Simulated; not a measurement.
# ClFH2NNbO: a spread of methods and bases

Aim: run ClFH2NNbO under a spread of inputs, and see what each costs and gives.

The runs use an electronic-structure code, Gaussian basis; the settings change from run to run.

### 1 The geometry

An earlier PBE0-D4 in a triple-zeta def2 set relaxation fixed the geometry. Nb takes a core potential in def2 sets; no spin-orbit term is included.

7 atoms, charge 0, spin multiplicity 1.

Atoms are counted from 1 here; the program's logs count them from 0.

Bond lengths: N1–Nb2 1.944 Å, N1–H6 1.012 Å, N1–H7 1.010 Å, Nb2–O3 1.684 Å, Nb2–F4 1.872 Å, Nb2–Cl5 2.306 Å. Angles: Nb2–N1–H6 124.2°, Nb2–N1–H7 124.9°, H6–N1–H7 110.9°, N1–Nb2–O3 103.9°, N1–Nb2–F4 110.5°, N1–Nb2–Cl5 109.9°, O3–Nb2–F4 110.7°, O3–Nb2–Cl5 110.6°, F4–Nb2–Cl5 110.9°.

### 2 wB97X/def2-TZVPP

This run has a grid of angular degree 11, high accuracy.

The input, in.yaml:

```yaml
crystal:
  periodic: [false, false, false]
  atoms:
    - {symbol: N, position_ang: [-0.681023, 0.812169, 0.558829]}
    - {symbol: Nb, position_ang: [0.437210, -0.553847, -0.256047]}
    - {symbol: O, position_ang: [1.870057, -0.483130, 0.625675]}
    - {symbol: F, position_ang: [-0.359882, -2.239676, -0.089657]}
    - {symbol: Cl, position_ang: [0.819967, -0.038138, -2.470647]}
    - {symbol: H, position_ang: [-1.626155, 1.022693, 0.265771]}
    - {symbol: H, position_ang: [-0.398875, 1.411928, 1.320474]}
basis:
  gaussian: {orbitals: def2-TZVPP, final_grid: {core_spheres: 5, valence_spheres: 4, degree: 11}}
hamiltonian: {xc: {name: wB97X}}
accuracy: high
```

Started as:

```sh
$ dft run in.yaml --threads 4 --pin off --events-out ev --progress --plain --max-ram 10444MiB
```

Output:

```text
Functional definition: wB97X
  name "wB97X"
  cite "Chai & Head-Gordon, J. Chem. Phys. 128, 084106 (2008) doi:10.1063/1.2834918"
  cite "Becke, J. Chem. Phys. 107, 8554 (1997) doi:10.1063/1.475007"
  parameter omega = 0.3/bohr
  parameter cx = 0.157706
  parameter cx1 = 0.726479
  parameter cx2 = 1.04760
  parameter cx3 = -5.70635
  parameter cx4 = 13.2794
  parameter css1 = -4.33879
  parameter css2 = 18.2308
  parameter css3 = -31.7430
  parameter css4 = 17.2901
  parameter cos1 = 2.37031
  parameter cos2 = -11.3995
  parameter cos3 = 6.58405
  parameter cos4 = -3.78132
  # The coefficients of nought are those of the uniform gas.
  exchange = spin_sum(e_x_unif_sr(omega)*poly(b97_u_x, 1 - cx, cx1, cx2, cx3, cx4)) + cx*exact_x_sr(omega)
      + exact_x_lr(omega)
  correlation = spin_sum(e_c_pw_same_spin*poly(b97_u_same, 1, css1, css2, css3, css4))
      + integral(e_c_pw_opposite_spin*poly(b97_u_opposite, 1, cos1, cos2, cos3, cos4))
3721 factors; integrals over basis functions are off by at most 2.4e-8 eV
466 factors; integrals over basis functions are off by at most 1.9e-9 eV
mean field evaluation 1: about -20352.6758 eV, gradient 9.3e1 eV
mean field evaluation 2: about -20279.9208 eV, gradient 2.3e2 eV
mean field evaluation 4: about -20367.4804 eV, gradient 1.6e1 eV
mean field evaluation 8: about -20367.7838 eV, gradient 1.8e0 eV
mean field evaluation 16: about -20367.7874 eV, gradient 1.6e-3 eV
mean field -20367.78744573 eV, -748.5023828484 hartree, gradient 6.4e-8 eV, S^2 0.000000; 0 other end points of the search recorded, 0 dependent functions left out
reference -20367.78743963 eV, -748.5023826241 hartree; 28, 28 occupied and 191, 191 virtual orbitals, 3721 factors
Total energy: -20367.78743963 eV, -748.5023826241 hartree
```

It took 9.5 s on 4 threads of Arm Neoverse V1, shared host; peak memory 1.4 GiB.

### 3 HF/cc-pVTZ-DK

This run has atoms shaken by 0.15 Å, finite nuclei, relativity set to scalar.

The input, in.yaml:

```yaml
crystal:
  periodic: [false, false, false]
  atoms:
    - {symbol: N, position_ang: [-0.612463, 0.705258, 0.401428]}
    - {symbol: Nb, position_ang: [0.702529, -0.541328, -0.276186]}
    - {symbol: O, position_ang: [1.918760, -0.427569, 0.684730]}
    - {symbol: F, position_ang: [-0.421047, -2.302138, -0.119546]}
    - {symbol: Cl, position_ang: [0.653370, -0.113334, -2.491261]}
    - {symbol: H, position_ang: [-1.549260, 0.912427, 0.329413]}
    - {symbol: H, position_ang: [-0.506839, 1.493812, 1.163366]}
basis:
  gaussian: {orbitals: cc-pVTZ-DK, nuclear_model: gaussian}
hamiltonian: {xc: {name: HF}, pseudopotentials: {relativity: scalar}}
output: {forces: true}
```

Same command.

Output, shortened:

```text
Functional definition: HF
  name "HF"
  cite "Fock, Z. Phys. 61, 126 (1930) doi:10.1007/BF01340294"
  parent pbe
[...]
2009 factors; their error is unknown
[...]
mean field -122680.92445996 eV, -4508.4408177861 hartree, gradient 2.2e-5 eV, S^2 0.000000; 0 other end points of the search recorded, 0 dependent functions left out
[...]
reference -122680.92445996 eV, -4508.4408177861 hartree; 42, 42 occupied and 187, 187 virtual orbitals, 2009 factors
Total energy: -122680.92445996 eV, -4508.4408177861 hartree
Relativity: scalar
Atom 0 at    -0.612463     0.705258     0.401428 Å, force     1.641446     3.763328     3.917971 eV/Å
Atom 1 at     0.702529    -0.541328    -0.276186 Å, force   -10.337601    -4.075382    -2.374190 eV/Å
Atom 2 at     1.918760    -0.427569     0.684730 Å, force     6.791356     0.767691     4.214303 eV/Å
Atom 3 at    -0.421047    -2.302138    -0.119546 Å, force     2.294170     2.730022    -0.198181 eV/Å
Atom 4 at     0.653370    -0.113334    -2.491261 Å, force     0.811192     0.380591    -1.900187 eV/Å
Atom 5 at    -1.549260     0.912427     0.329413 Å, force    -2.348487    -0.802628    -1.645650 eV/Å
Atom 6 at    -0.506839     1.493812     1.163366 Å, force     1.147924    -2.763622    -2.014066 eV/Å
Dipole moment:     0.016047     0.687095     0.218983 e Å
```

It took 7 s on 4 threads of Arm Neoverse V1, shared host; peak memory 0.91 GiB.

Largest force 11.363 eV/Å, dipole 3.46 D.

### 4 rPW86-PBE/STO-3G

Set apart from the defaults: unrestricted orbitals, coordinates scaled by 1.12, D4 dispersion.

The input, in.yaml:

```yaml
crystal:
  periodic: [false, false, false]
  atoms:
    - {symbol: N, position_ang: [-0.762746, 0.909630, 0.625889]}
    - {symbol: Nb, position_ang: [0.489675, -0.620309, -0.286772]}
    - {symbol: O, position_ang: [2.094464, -0.541105, 0.700756]}
    - {symbol: F, position_ang: [-0.403067, -2.508437, -0.100416]}
    - {symbol: Cl, position_ang: [0.918363, -0.042715, -2.767124]}
    - {symbol: H, position_ang: [-1.821294, 1.145416, 0.297664]}
    - {symbol: H, position_ang: [-0.446740, 1.581360, 1.478931]}
basis:
  gaussian: {orbitals: STO-3G}
magnetization: {spin_polarized: true, initial_magnetization: 0}
hamiltonian: {xc: {name: rPW86-PBE}, dispersion: d4}
```

Launched as before.

Output:

```text
Functional definition: rPW86-PBE
  name "rPW86-PBE"
  cite "Murray, Lee & Langreth, J. Chem. Theory Comput. 5, 2754 (2009) doi:10.1021/ct900365q"
  cite "Perdew, Burke & Ernzerhof, Phys. Rev. Lett. 77, 3865 (1996) doi:10.1103/PhysRevLett.77.3865"
  parent pbe
  exchange = rpw86_x
  correlation = pbe_c
671 factors; integrals over basis functions are off by at most 2.2e-4 eV
mean field evaluation 1: about -119793.1179 eV, gradient 3.8e1 eV
mean field evaluation 2: about -119511.7895 eV, gradient 1.7e2 eV
mean field evaluation 4: about -119796.1045 eV, gradient 3.3e1 eV
mean field evaluation 8: about -119797.5362 eV, gradient 2.8e1 eV
mean field -119802.14342948 eV, -4402.6475662240 hartree, gradient 8.3e-5 eV, S^2 0.000000; 0 other end points of the search recorded, 0 dependent functions left out
reference -119802.14349893 eV, -4402.6475687761 hartree; 42, 42 occupied and 11, 11 virtual orbitals, 671 factors
Total energy: -119802.31653240 eV, -4402.6539276390 hartree
```

It took 2.9 s on 4 threads of Arm Neoverse V1, shared host; peak memory 0.26 GiB.

⟨S²⟩ 0.000.

### 5 SVWN5/def2-SVPD

Options: charge -1, multiplicity 2, high accuracy.

The input, in.yaml:

```yaml
crystal:
  periodic: [false, false, false]
  atoms:
    - {symbol: N, position_ang: [-0.681023, 0.812169, 0.558829]}
    - {symbol: Nb, position_ang: [0.437210, -0.553847, -0.256047]}
    - {symbol: O, position_ang: [1.870057, -0.483130, 0.625675]}
    - {symbol: F, position_ang: [-0.359882, -2.239676, -0.089657]}
    - {symbol: Cl, position_ang: [0.819967, -0.038138, -2.470647]}
    - {symbol: H, position_ang: [-1.626155, 1.022693, 0.265771]}
    - {symbol: H, position_ang: [-0.398875, 1.411928, 1.320474]}
basis:
  gaussian: {orbitals: def2-SVPD}
total_charge: -1
magnetization: {spin_polarized: true, initial_magnetization: 1}
hamiltonian: {xc: {name: SVWN5}}
accuracy: high
output: {forces: true}
```

Same command.

Output, shortened:

```text
Functional definition: SVWN5
  name "SVWN5"
  cite "Dirac, Proc. Camb. Phil. Soc. 26, 376 (1930) doi:10.1017/S0305004100016108"
  cite "Slater, Phys. Rev. 81, 385 (1951) doi:10.1103/PhysRev.81.385"
  cite "Vosko, Wilk & Nusair, Can. J. Phys. 58, 1200 (1980) doi:10.1139/p80-159"
[...]
2863 factors; integrals over basis functions are off by at most 3.8e-9 eV
[...]
mean field -20271.74956601 eV, -744.9730558654 hartree, gradient 9.1e-8 eV, S^2 0.751286; 8 other end points of the search recorded, 0 dependent functions left out
[...]
reference -20271.74956953 eV, -744.9730559950 hartree; 29, 28 occupied and 114, 115 virtual orbitals, 2863 factors
Total energy: -20271.74956953 eV, -744.9730559950 hartree
Atom 0 at    -0.681023     0.812169     0.558829 Å, force    -0.701897    -0.207985    -0.447540 eV/Å
Atom 1 at     0.437210    -0.553847    -0.256047 Å, force    -1.428452     1.134200    -0.174844 eV/Å
Atom 2 at     1.870057    -0.483130     0.625675 Å, force     2.576084     0.116274     1.389027 eV/Å
Atom 3 at    -0.359882    -2.239676    -0.089657 Å, force    -0.751080    -1.816116    -0.165711 eV/Å
Atom 4 at     0.819967    -0.038138    -2.470647 Å, force     0.258718    -0.022708    -1.420310 eV/Å
Atom 5 at    -1.626155     1.022693     0.265771 Å, force    -0.339659     0.265176    -0.031898 eV/Å
Atom 6 at    -0.398875     1.411928     1.320474 Å, force     0.386285     0.531159     0.851276 eV/Å
Dipole moment:    -0.364505     0.129818    -0.016393 e Å
```

Wall time 11 s (4 threads of Arm Neoverse V1, shared host); peak memory 0.66 GiB.

Largest force 2.929 eV/Å, ⟨S²⟩ 0.751.

### 6 B3LYP5/def2-SVP

Set apart from the defaults: unrestricted orbitals, atoms shaken by 0.08 Å, high accuracy.

The input, in.yaml:

```yaml
crystal:
  periodic: [false, false, false]
  atoms:
    - {symbol: N, position_ang: [-0.616294, 0.819037, 0.517101]}
    - {symbol: Nb, position_ang: [0.482013, -0.584963, -0.135520]}
    - {symbol: O, position_ang: [1.840231, -0.360516, 0.552450]}
    - {symbol: F, position_ang: [-0.427315, -2.264414, -0.136956]}
    - {symbol: Cl, position_ang: [0.887392, 0.036748, -2.450042]}
    - {symbol: H, position_ang: [-1.694559, 1.137753, 0.232017]}
    - {symbol: H, position_ang: [-0.398559, 1.443889, 1.432043]}
basis:
  gaussian: {orbitals: def2-SVP}
magnetization: {spin_polarized: true, initial_magnetization: 0}
hamiltonian: {xc: {name: B3LYP5}}
accuracy: high
output: {forces: true}
```

The command is unchanged.

Output, shortened:

```text
Functional definition: B3LYP5
  name "B3LYP5"
  cite "Stephens, Devlin, Chabalowski & Frisch, J. Phys. Chem. 98, 11623 (1994) doi:10.1021/j100096a001"
  cite "Becke, Phys. Rev. A 38, 3098 (1988) doi:10.1103/PhysRevA.38.3098"
  cite "Lee, Yang & Parr, Phys. Rev. B 37, 785 (1988) doi:10.1103/PhysRevB.37.785"
  cite "Vosko, Wilk & Nusair, Can. J. Phys. 58, 1200 (1980) doi:10.1139/p80-159"
[...]
2225 factors; integrals over basis functions are off by at most 6.7e-9 eV
[...]
mean field -20350.84388000 eV, -747.8797182925 hartree, gradient 4.9e-8 eV, S^2 0.000000; 0 other end points of the search recorded, 0 dependent functions left out
[...]
reference -20350.84392290 eV, -747.8797198689 hartree; 28, 28 occupied and 73, 73 virtual orbitals, 2225 factors
Total energy: -20350.84392290 eV, -747.8797198689 hartree
Atom 0 at    -0.616294     0.819037     0.517101 Å, force    -4.032954     4.210240     3.063609 eV/Å
Atom 1 at     0.482013    -0.584963    -0.135520 Å, force   -10.320942    -1.753398    -8.710446 eV/Å
Atom 2 at     1.840231    -0.360516     0.552450 Å, force    11.020043     1.164069     6.357183 eV/Å
Atom 3 at    -0.427315    -2.264414    -0.136956 Å, force     0.351686    -0.225025     0.412173 eV/Å
Atom 4 at     0.887392     0.036748    -2.450042 Å, force    -0.196436    -0.355027     0.922065 eV/Å
Atom 5 at    -1.694559     1.137753     0.232017 Å, force     3.604065    -1.349261     0.777577 eV/Å
Atom 6 at    -0.398559     1.443889     1.432043 Å, force    -0.425463    -1.691597    -2.822161 eV/Å
Dipole moment:    -0.442894     0.423484     0.621802 e Å
```

Wall time 8 s (4 threads of Arm Neoverse V1, shared host); peak memory 0.67 GiB.

Largest force 13.619 eV/Å, dipole 4.19 D, ⟨S²⟩ 0.000.

### 7 SVWN5/def2-TZVPP

This run has coordinates scaled by 1.12, the search for lower states set to off.

The input, in.yaml:

```yaml
crystal:
  periodic: [false, false, false]
  atoms:
    - {symbol: N, position_ang: [-0.762746, 0.909630, 0.625889]}
    - {symbol: Nb, position_ang: [0.489675, -0.620309, -0.286772]}
    - {symbol: O, position_ang: [2.094464, -0.541105, 0.700756]}
    - {symbol: F, position_ang: [-0.403067, -2.508437, -0.100416]}
    - {symbol: Cl, position_ang: [0.918363, -0.042715, -2.767124]}
    - {symbol: H, position_ang: [-1.821294, 1.145416, 0.297664]}
    - {symbol: H, position_ang: [-0.446740, 1.581360, 1.478931]}
basis:
  gaussian: {orbitals: def2-TZVPP}
hamiltonian: {xc: {name: SVWN5}}
scf: {lower_state_search: off}
output: {forces: true}
```

Same command.

Output, shortened:

```text
Functional definition: SVWN5
  name "SVWN5"
  cite "Dirac, Proc. Camb. Phil. Soc. 26, 376 (1930) doi:10.1017/S0305004100016108"
  cite "Slater, Phys. Rev. 81, 385 (1951) doi:10.1103/PhysRev.81.385"
  cite "Vosko, Wilk & Nusair, Can. J. Phys. 58, 1200 (1980) doi:10.1139/p80-159"
[...]
1203 factors; their error is unknown
[...]
mean field -20280.44515750 eV, -745.2926129587 hartree, gradient 2.8e-6 eV, S^2 0.000000; 0 other end points of the search recorded, 0 dependent functions left out
[...]
reference -20280.44522631 eV, -745.2926154875 hartree; 28, 28 occupied and 191, 191 virtual orbitals, 1203 factors
Total energy: -20280.44522631 eV, -745.2926154875 hartree
Atom 0 at    -0.762746     0.909630     0.625889 Å, force     0.211551    -0.214342    -0.187569 eV/Å
Atom 1 at     0.489675    -0.620309    -0.286772 Å, force     2.328897     0.108851     2.874167 eV/Å
Atom 2 at     2.094464    -0.541105     0.700756 Å, force    -5.957688    -0.235061    -3.647569 eV/Å
Atom 3 at    -0.403067    -2.508437    -0.100416 Å, force     1.723445     3.714262    -0.382436 eV/Å
Atom 4 at     0.918363    -0.042715    -2.767124 Å, force    -0.514130    -0.662360     2.912527 eV/Å
Atom 5 at    -1.821294     1.145416     0.297664 Å, force     3.116873    -0.707672     0.958781 eV/Å
Atom 6 at    -0.446740     1.581360     1.478931 Å, force    -0.908948    -2.003679    -2.527901 eV/Å
Dipole moment:    -0.594095     0.574486     0.249063 e Å
Checks for a lower state left out: stability, starts, cluster_reference, orbital_swaps, neighbouring_geometries, increment
```

Wall time 1.5 s (4 threads of Arm Neoverse V1, shared host); peak memory 0.25 GiB.

Largest force 6.990 eV/Å, dipole 4.15 D.

### 8 PBE/ANO-RCC-VTZP

Set apart from the defaults: D3(BJ) with three-body dispersion.

The input, in.yaml:

```yaml
crystal:
  periodic: [false, false, false]
  atoms:
    - {symbol: N, position_ang: [-0.681023, 0.812169, 0.558829]}
    - {symbol: Nb, position_ang: [0.437210, -0.553847, -0.256047]}
    - {symbol: O, position_ang: [1.870057, -0.483130, 0.625675]}
    - {symbol: F, position_ang: [-0.359882, -2.239676, -0.089657]}
    - {symbol: Cl, position_ang: [0.819967, -0.038138, -2.470647]}
    - {symbol: H, position_ang: [-1.626155, 1.022693, 0.265771]}
    - {symbol: H, position_ang: [-0.398875, 1.411928, 1.320474]}
basis:
  gaussian: {orbitals: ANO-RCC-VTZP}
hamiltonian: {xc: {name: PBE}, dispersion: d3bjatm}
```

Same command.

Output:

```text
Functional definition: PBE
  name "PBE"
  cite "Perdew, Burke & Ernzerhof, Phys. Rev. Lett. 77, 3865 (1996) doi:10.1103/PhysRevLett.77.3865"
  parent pbe
  parameter kappa = 0.804
  parameter beta = 0.06672455060314922
  exchange = pbe_x(kappa = kappa, mu = beta*pi^2/3)
  correlation = pbe_c(beta = beta)
1691 factors; their error is unknown
mean field evaluation 1: about -122754.3628 eV, gradient 1.1e2 eV
mean field evaluation 2: about -122479.5308 eV, gradient 3.5e2 eV
mean field evaluation 4: about -122767.1505 eV, gradient 6.5e1 eV
mean field evaluation 8: about -122774.4737 eV, gradient 2.4e0 eV
mean field evaluation 16: about -122774.4611 eV, gradient 1.7e-3 eV
mean field -122774.46107545 eV, -4511.8782250040 hartree, gradient 5.3e-5 eV, S^2 0.000000; 0 other end points of the search recorded, 0 dependent functions left out
reference -122774.46115040 eV, -4511.8782277585 hartree; 42, 42 occupied and 178, 178 virtual orbitals, 1691 factors
Total energy: -122774.62460138 eV, -4511.8842344713 hartree
Relativity: scalar
```

Wall time 5.5 s (4 threads of Arm Neoverse V1, shared host); peak memory 0.49 GiB.

### 9 The runs in one table

| level | charge | multiplicity | geometry | functions | energy (eV) | time |
| --- | --- | --- | --- | --- | --- | --- |
| wB97X/def2-TZVPP | 0 | 1 | relaxed | 219 | -20367.787 | 9.5 s |
| HF/cc-pVTZ-DK | 0 | 1 | shaken | 229 | -122680.924 | 7 s |
| rPW86-PBE/STO-3G | 0 | 1 | scaled | 53 | -119802.317 | 2.9 s |
| SVWN5/def2-SVPD | -1 | 2 | relaxed | 143 | -20271.750 | 11 s |
| B3LYP5/def2-SVP | 0 | 1 | shaken | 101 | -20350.844 | 8 s |
| SVWN5/def2-TZVPP | 0 | 1 | scaled | 219 | -20280.445 | 1.5 s |
| PBE/ANO-RCC-VTZP | 0 | 1 | relaxed | 220 | -122774.625 | 5.5 s |

### 10 Summary of results

| quantity | value |
| --- | --- |
| runs | 7 |
| quickest | SVWN5/def2-TZVPP, 1.5 s |
| slowest | SVWN5/def2-SVPD, 11 s |
| spread of total energies, same state and geometry | 102406.8 eV |

Run time spans a factor of 7, from SVWN5/def2-TZVPP to SVWN5/def2-SVPD. The jobs differ in tasks and options as well as level. The totals spread over 102407 eV; they can't be compared across methods or bases. Some of these runs are scalar-relativistic and others not, which shifts the totals of all-electron atoms past neon by several eV an atom and more; core potentials, where a basis has them, take the core out of the total altogether.
